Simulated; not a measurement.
# CdIn (P1): convergence with xc grid

Aim: find how far xc grid must go before the results for CdIn settle, at r2SCAN. This setting moves, with any that are tied to it; all else stays.

Program: an electronic-structure code. These are calculated values, not measurements. Logs are shortened: lines on timing, memory, paths and dates and some standing lists are left out, and cuts for length are marked.

## (1) The cell of the first run

The typed cell holds 2 atoms: a = 3.140 Å, b = 3.140 Å, c = 5.772 Å, α = 90.00°, β = 90.00°, γ = 120.00°.

The cell comes from a database or a generator and needn't be the stable form of this composition.

The cell isn't the ideal one: atoms moved at random, drawn with an rms of 0.05 Å.

## (2) With xc grid 1

Contents of input.yaml:

```yaml
crystal:
  lattice:
    - [3.1401147899, 0.0, 0.0]
    - [-1.570057395, 2.7194191789, 0.0]
    - [0.0, 0.0, 5.77184797]
  atoms:
    - { symbol: In, position: [0.654359, 0.324705, 0.003038] }
    - { symbol: Cd, position: [-0.019305, -0.012844, 0.501681] }
hamiltonian:
  xc: r2scan
  pseudopotentials: { kind: paw }
kpoints:
  mp_grid: { grid: [7, 7, 4] }
scf:
  occupations: { method: fermi_dirac, width: 0.1 }
output:
  forces: true
  stress: true
  eigenvalues: true
basis:
  xc_grid: 1
```

Potentials or basis: built-in PAW.

Command:

```
$ dft run input.yaml --threads 2 --pin off --max-ram 5632MiB --backend cpu --events-out ev --progress --plain --runs-dir out
```

Standard output:

```text
Warning: RAYON_NUM_THREADS=2 ignored (pool sized by the plan → 2); use --threads N
Engine: dft, x86_64-unknown-linux-gnu
Pseudopotentials: kind: paw
Pseudopotential: In, paw, valence charge 13, recommended cutoff 500 eV (meta_gga), In.paw
Pseudopotential: Cd, paw, valence charge 20, recommended cutoff 500 eV (meta_gga), Cd.paw
Functional definition: r2SCAN
  parameter k0 = 0.174
  parameter k1 = 0.065
  parameter a1 = 4.9479
  exchange = r2scan_x(k0 = k0, k1 = k1, a1 = a1)
  correlation = r2scan_c
Crystal: 2 atoms, lattice volume = 49.287 Å³
Basis set: ecut = 500 eV, 1269 PW (Γ)
Bands: 21, of which v1, the nominal top of the filled ones, is band 17 counted from 1 (16 counted from 0)
Symmetry: 1 space group operations
Space group: P1 (ITA 1), of the structure as read, at distance tolerance 3.7e-5 Å
k-points: 99 of 196 (time reversal used)
Non-local potential: In, projectors of the file, l = 0: 2, l = 1: 2, l = 2: 2, l = 3: 2
Non-local potential: Cd, projectors of the file, l = 0: 3, l = 1: 2, l = 2: 2, l = 3: 1
PAW form: soft (Blöchl's): semilocal exchange-correlation on the pseudo side does not see the compensation charge
PAW frozen core: In, regenerated for the run's functional (the file was generated under x = pbe(κ = 0.804, μ = 0.2195149727645171), c = pbe(β = 0.06672455060314922))
PAW frozen core: Cd, regenerated for the run's functional (the file was generated under x = pbe(κ = 0.804, μ = 0.2195149727645171), c = pbe(β = 0.06672455060314922))
PAW one-centre angular grid: In, 590 points (default); XC on 289 of its mesh's 2783 points in the sphere
PAW one-centre angular grid: Cd, 590 points (default); XC on 160 Gauss nodes
Initial density: superposition of atomic densities (neutral atoms: chi_scale 0, normalization atom), corrected by the library's trained network
Initial wavefunctions: pseudopotential atomic-orbital guess
Functional: x = r2scan, c = r2scan; τ floored in thin density (d = 2e-4 eV/Å³)
SCF iter   1: F=—  HF=-13879.822159 eV  |F-HF|=—  |Δ(HF+E_count)|=         —  Δρ=6.67e-3  dr2=1.69e-2  dr2_τ=6.67e-3  ethr=1.77e-3  ⟨swp⟩=5.8  Hψ=8801  notcnv=0
preconditioner: auto → none  [insulator: Δε(μ)=0.227 eV  Ē_g=15.641 eV  σ=0.100 eV  W_gap=0.51  n_scr=10 (ndim 8)  ℏωp=26.4 eV  f_vac=0.000  D(μ)=0.62/eV (n_scr^D=2)  ε∞_Penn≈3.9]
SCF iter   2: F=—  HF=-13879.830181 eV  |F-HF|=—  |Δ(HF+E_count)|=   8.02e-3  Δρ=2.62e-3  dr2=1.67e-3  dr2_τ=3.00e-4  ethr=5.12e-5  ⟨swp⟩=2.0  Hψ=4545  notcnv=0  defer=9
SCF iter   3: F=—  HF=-13879.831040 eV  |F-HF|=—  |Δ(HF+E_count)|=   8.60e-4  Δρ=1.15e-3  dr2=5.86e-4  dr2_τ=3.48e-5  ethr=5.07e-6  ⟨swp⟩=2.3  Hψ=3143  notcnv=0  defer=9
SCF iter   4: F=—  HF=-13879.831274 eV  |F-HF|=—  |Δ(HF+E_count)|=   2.34e-4  Δρ=4.74e-4  dr2=1.14e-4  dr2_τ=7.26e-6  ethr=1.78e-6  ⟨swp⟩=2.0  Hψ=2806  notcnv=0  defer=9
SCF iter   5: F=—  HF=-13879.831330 eV  |F-HF|=—  |Δ(HF+E_count)|=   5.55e-5  Δρ=9.76e-5  dr2=4.43e-6  dr2_τ=5.06e-7  ethr=3.44e-7  ⟨swp⟩=2.6  Hψ=3080  notcnv=0  defer=9
SCF iter   6: F=—  HF=-13879.831327 eV  |F-HF|=—  |Δ(HF+E_count)|=   2.96e-6  Δρ=3.92e-5  dr2=5.20e-7  dr2_τ=1.88e-8  ethr=1.34e-8  ⟨swp⟩=2.0  Hψ=2819  notcnv=0  defer=9
SCF iter   7: F=—  HF=-13879.831327 eV  |F-HF|=—  |Δ(HF+E_count)|=   6.51e-7  Δρ=1.46e-5  dr2=4.15e-7  dr2_τ=8.92e-9  ethr=3.03e-10  ⟨swp⟩=6.8  Hψ=9164  notcnv=0
SCF iter   8: F=-13879.831327 eV  HF=-13879.831327 eV  |F-HF|=3.51e-9  |Δ(HF+E_count)|=   7.59e-8  Δρ=3.37e-6  dr2=6.61e-9  dr2_τ=4.33e-10  ethr=3.03e-10  ⟨swp⟩=3.0  Hψ=8048  notcnv=0
SCF 1 converged in 8 iterations: F = -13879.831327 eV  dr2 = 6.61e-9
SCF converged after 8 iterations
Free energy (F): -13879.831327 eV
Harris-Foulkes:  -13879.831327 eV  (|F-HF|=3.51e-9)
Internal energy: -13879.808702 eV  (E = F + TS)
E sigma→0 (E₀):  -13879.820015 eV
Entropy (-TS):   -0.022625 eV (-11.312 meV/atom)
Fermi energy:    11.789977 eV
--- Per-component energies (eV) ---
  E_band       = -484.047209
  E_kinetic    = 747.019215
  E_local      = -4443.997651  (includes V_loc(G=0)·N_el)
  E_nonlocal   = 399.399829
  E_hartree    = 2004.919864
  E_xc         = -370.344353
  E_vxc        = -354.595664  (∫ρ·V_xc dr)
  E_paw        = -8285.987622  (= ΣΔE_a)
  E_vpaw       = -867.000494  (= ΣTr[D̂ρ^β])
  E_aug_tail   = 0.000014  (compensation charges beyond the density's cutoff)
  E_vtau       = 25.288855  (kinetic-family band-sum trace: ∫τ·v_τ [+ j·A + Jᵃ·Aᵃ] dr)
  E_ewald      = -3931.218775
  E_core_change = 0.400775  (= ΣΔE_core)
  E_smearing   = -0.022625  (= −TS)
  E_closure    = -0.000000  (closes the sum)
  Σ components = -13879.831327   (vs F -13879.831327, Δ=0.00e0)
--- Forces (eV/Å), atoms counted from 1 ---
  atom   1  In     0.00188989     0.00133718     0.02858824
  atom   2  Cd     0.00088175     0.00041511     0.01330354
  max |Σ_I F_I| component: 4.19e-2 eV/Å
--- Stress (GPa, compression-positive) ---
        0.337475       0.010153       0.001551
        0.010153       0.303852       0.001400
        0.001551       0.001400       1.045072
  P = ⅓ Tr σ = 0.5621 GPa (5.621 kbar)
--- Band table (eV; the first three rows and the last of 99) ---
  k-point 0: bands = ["-94.0539", "-54.2101", "-54.1657", "-54.1651", "-3.8484", "-3.7279", "-3.7277", "-3.4282", "-3.4278", "1.8893", "2.1914", "2.4423", "2.4423", "2.8622", "2.8626", "7.5326", "8.3457", "21.3830", "23.5029", "23.5390", "24.6200"]
  k-point 1: bands = ["-94.0539", "-54.2101", "-54.1657", "-54.1651", "-3.8462", "-3.7281", "-3.7278", "-3.4281", "-3.4278", "2.0178", "2.3293", "2.4431", "2.4431", "2.8617", "2.8619", "5.6259", "10.9478", "18.4188", "23.6456", "23.6644", "24.6372"]
  k-point 2: bands = ["-94.0539", "-54.2101", "-54.1657", "-54.1651", "-3.8440", "-3.7283", "-3.7280", "-3.4280", "-3.4278", "2.0657", "2.4439", "2.4439", "2.6987", "2.8612", "2.8612", "4.5384", "14.3265", "14.6376", "23.8066", "23.8114", "24.6416"]
  k-point 98: bands = ["-94.0522", "-54.2076", "-54.1878", "-54.1737", "-3.8420", "-3.6760", "-3.5519", "-3.5124", "-3.3392", "2.1765", "2.3449", "2.6064", "2.7066", "2.9767", "5.8109", "8.9851", "12.5969", "14.1216", "15.7575", "16.2174", "19.0825"]
```

Run time: 4.6 s. Hardware: 2 threads of Intel Xeon 6975P-C (Granite Rapids), shared host; peak memory 0.46 GiB.

What came out:

- Free energy: -13879.8313 eV
- Pressure: 0.6 GPa
- Largest force: 0.029 eV/Å
- Band gap on the k mesh: none (metal or under the smearing width)

## (3) With xc grid 2

input.yaml: that of step 2 with these lines changed.

```diff
@@ -20,2 +20,2 @@
 basis:
-  xc_grid: 1
+  xc_grid: 2
```

Potentials or basis: built-in PAW.

Command:

```
$ dft run input.yaml --threads 2 --pin off --max-ram 5632MiB --backend cpu --events-out ev --progress --plain --runs-dir out
```

It took 4.7 s on 2 threads of Intel Xeon 6975P-C (Granite Rapids), shared host; peak memory 0.5 GiB.

Results:

* Free energy: -13879.8307 eV
* Pressure: 0.6 GPa
* Largest force: 0.014 eV/Å
* Band gap on the k mesh: none (metal or under the smearing width)

## (4) With xc grid 3

input.yaml: that of step 3 with these lines changed.

```diff
@@ -20,2 +20,2 @@
 basis:
-  xc_grid: 2
+  xc_grid: 3
```

Command:

```
$ dft run input.yaml --threads 2 --pin off --max-ram 5632MiB --backend cpu --events-out ev --progress --plain --runs-dir out
```

It took 4.8 s on 2 threads of Intel Xeon 6975P-C (Granite Rapids), shared host; peak memory 0.53 GiB.

Results (log left out):

- Free energy: -13879.8308 eV
- Pressure: 0.6 GPa
- Largest force: 0.014 eV/Å
- Band gap on the k mesh: none (metal or under the smearing width)

## (5) With xc grid 4

input.yaml: that of step 4 with these lines changed.

```diff
@@ -20,2 +20,2 @@
 basis:
-  xc_grid: 3
+  xc_grid: 4
```

Command:

```
$ dft run input.yaml --threads 2 --pin off --max-ram 5632MiB --backend cpu --events-out ev --progress --plain --runs-dir out
```

It took 5.2 s on 2 threads of Intel Xeon 6975P-C (Granite Rapids), shared host; peak memory 0.59 GiB.

Results (log left out):

```yaml
Free_energy: -13879.8310 eV
Pressure: 0.6 GPa
Largest_force: 0.014 eV/Å
Band_gap_on_the_k_mesh: none (metal or under the smearing width)
```

## (6) With xc grid 5

input.yaml: that of step 5 with these lines changed.

```diff
@@ -20,2 +20,2 @@
 basis:
-  xc_grid: 4
+  xc_grid: 5
```

Potentials or basis: built-in PAW.

Command:

```
$ dft run input.yaml --threads 2 --pin off --max-ram 5632MiB --backend cpu --events-out ev --progress --plain --runs-dir out
```

Wall time 6.4 s (2 threads of Intel Xeon 6975P-C (Granite Rapids), shared host); peak memory 0.69 GiB.

Results (log left out):

* Free energy: -13879.8310 eV
* Pressure: 0.6 GPa
* Largest force: 0.014 eV/Å
* Band gap on the k mesh: none (metal or under the smearing width)

## (7) Summary

```
xc grid  energy less the tightest run, at zero smearing (meV/atom)  largest force (eV/Å)  SCF cycles  CPU time (s)  peak memory (GiB)
      1                                                      -0.16                 0.029           8           8.9               0.46
      2                                                       0.17                 0.014           8           9.1                0.5
      3                                                       0.08                 0.014           8           9.5               0.53
      4                                                       0.03                 0.014           8            10               0.59
      5                                                       0.00                 0.014           8            12               0.69
```

Against the tightest run, the energy stays within 1 meV/atom from 1 on; the largest force stays within 0.005 eV/Å from 2 on. The tightest run that finished is the yardstick and may itself not be fully converged.

Caveats: the PAW data sets come from PBE, with cores solved anew for the run's functional, which leaves a small shift of forces and pressure.
